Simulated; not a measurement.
**TiN2 (triplet): from a generated start to a stationary point**

Where does this start of TiN2 (triplet) end when it is relaxed?

The runs use an electronic-structure code, Gaussian basis; UKS PBE0/def2-TZVP.

### 1 Starting geometry

3 atoms, charge 0, spin multiplicity 3.

Atoms are counted from 1 here; the program's logs count them from 0.

Bond lengths: Ti1–N2 1.757 Å, Ti1–N3 1.757 Å. Angles: N2–Ti1–N3 98.7°.

The start was built by rule and, where that kept it together, relaxed with GFN2-xTB. Sticks and bond lists go by distance. 

### 2 The run

in.yaml

```yaml
crystal:
  periodic: [false, false, false]
  atoms:
    - {symbol: Ti, position_ang: [0.012354, 0.000601, -0.422365]}
    - {symbol: N, position_ang: [-0.029967, 1.331380, 0.723340]}
    - {symbol: N, position_ang: [-0.012252, -1.333435, 0.720066]}
basis:
  gaussian: {orbitals: def2-TZVP}
magnetization: {spin_polarized: true, initial_magnetization: 2}
hamiltonian: {xc: pbe0}
relax: {f_tol: 0.004, max_steps: 80}
```

Run with:

```
$ dft run in.yaml --threads 1 --pin off --events-out ev --progress --plain --max-ram 2176MiB
```

The log of the run (excerpt; [...] marks lines left out):

```text
Functional definition: PBE0
  name "PBE0"
  cite "Adamo & Barone, J. Chem. Phys. 110, 6158 (1999) doi:10.1063/1.478522"
  cite "Perdew, Burke & Ernzerhof, Phys. Rev. Lett. 77, 3865 (1996) doi:10.1103/PhysRevLett.77.3865"
  parent pbe
[...]
776 factors; their error is unknown
[...]
mean field -26081.59364604 eV, -958.4808877527 hartree, gradient 5.9e-6 eV, S^2 2.229500; 5 other end points of the search recorded, 0 dependent functions left out
[...]
reference -26081.59367765 eV, -958.4808889144 hartree; 19, 17 occupied and 88, 90 virtual orbitals, 776 factors
relax step   1: F+E_penalty+E_count = -26081.59364604 eV  Δ(F+E_penalty+E_count) = +0.000e0 eV  max|allowed force component| = 4.021e0 eV/Å  Δτ_max = 0.0000 Å  (292 SCF iters, accepted)
[...]
relax step   5: F+E_penalty+E_count = -26081.92095041 eV  Δ(F+E_penalty+E_count) = -2.443e-4 eV  max|allowed force component| = 4.022e-2 eV/Å  Δτ_max = 0.0034 Å  (73 SCF iters, accepted)
[...]
relax step   6: F+E_penalty+E_count = -26081.92112975 eV  Δ(F+E_penalty+E_count) = -1.793e-4 eV  max|allowed force component| = 6.495e-4 eV/Å  Δτ_max = 0.0059 Å  (69 SCF iters, accepted)
776 factors; their error is unknown
[...]
mean field -26081.92112975 eV, -958.4929225571 hartree, gradient 1.8e-5 eV, S^2 2.117796; 5 other end points of the search recorded, 0 dependent functions left out
[...]
reference -26081.92116194 eV, -958.4929237403 hartree; 19, 17 occupied and 88, 90 virtual orbitals, 776 factors
Total energy: -26081.92116194 eV, -958.4929237403 hartree
Atom 0 at     0.009154     0.000445    -0.312973 Å, force    -0.000005    -0.000000     0.000154 eV/Å
Atom 1 at    -0.028435     1.341654     0.668656 Å, force    -0.000002     0.000650    -0.000076 eV/Å
Atom 2 at    -0.010584    -1.343553     0.665357 Å, force     0.000007    -0.000649    -0.000078 eV/Å
Dipole moment:     0.034825     0.001694    -1.190599 e Å
```

It took 5 min on 1 thread of AMD EPYC, shared host; peak memory 0.33 GiB.

Relaxation path:

| step | energy from step 1 (eV) | largest force component (eV/Å) |
| --- | --- | --- |
| 1 | 0.0000 | 4.0213 |
| 2 | -0.2576 | 1.9731 |
| 3 | -0.3242 | 0.3391 |
| 4 | -0.3271 | 0.0351 |
| 5 | -0.3273 | 0.0402 |
| 6 | -0.3275 | 0.0006 |

Bond lengths before and after, largest changes first:

| bond | before (Å) | after (Å) | change (Å) |
| --- | --- | --- | --- |
| Ti1–N3 | 1.757 | 1.662 | -0.094 |
| Ti1–N2 | 1.757 | 1.662 | -0.094 |

Mulliken charges at the end point, from the report:

| atom | value (e) |
| --- | --- |
| Ti1 | 0.89 |
| N2 | -0.44 |
| N3 | -0.44 |

At the end: Bond lengths: Ti1–N2 1.662 Å, Ti1–N3 1.662 Å. Angles: N2–Ti1–N3 107.7°.

### 3 Results

| quantity | value |
| --- | --- |
| steps | 6 |
| energy gained | 0.327 eV |
| shift from the start (rms) | 0.078 Å |
| total energy | -26081.9212 eV |
| dipole moment | 5.72 D |
| ⟨S²⟩ | 2.118 |

What this shows: The bonds of the start are those of the end. Ti1–N3 went from 1.757 to 1.662 Å. The determinant is spin-contaminated (excess 0.12). No vibrations were run, so this is a stationary point, not a proven minimum, and this spin need not be the ground state's.
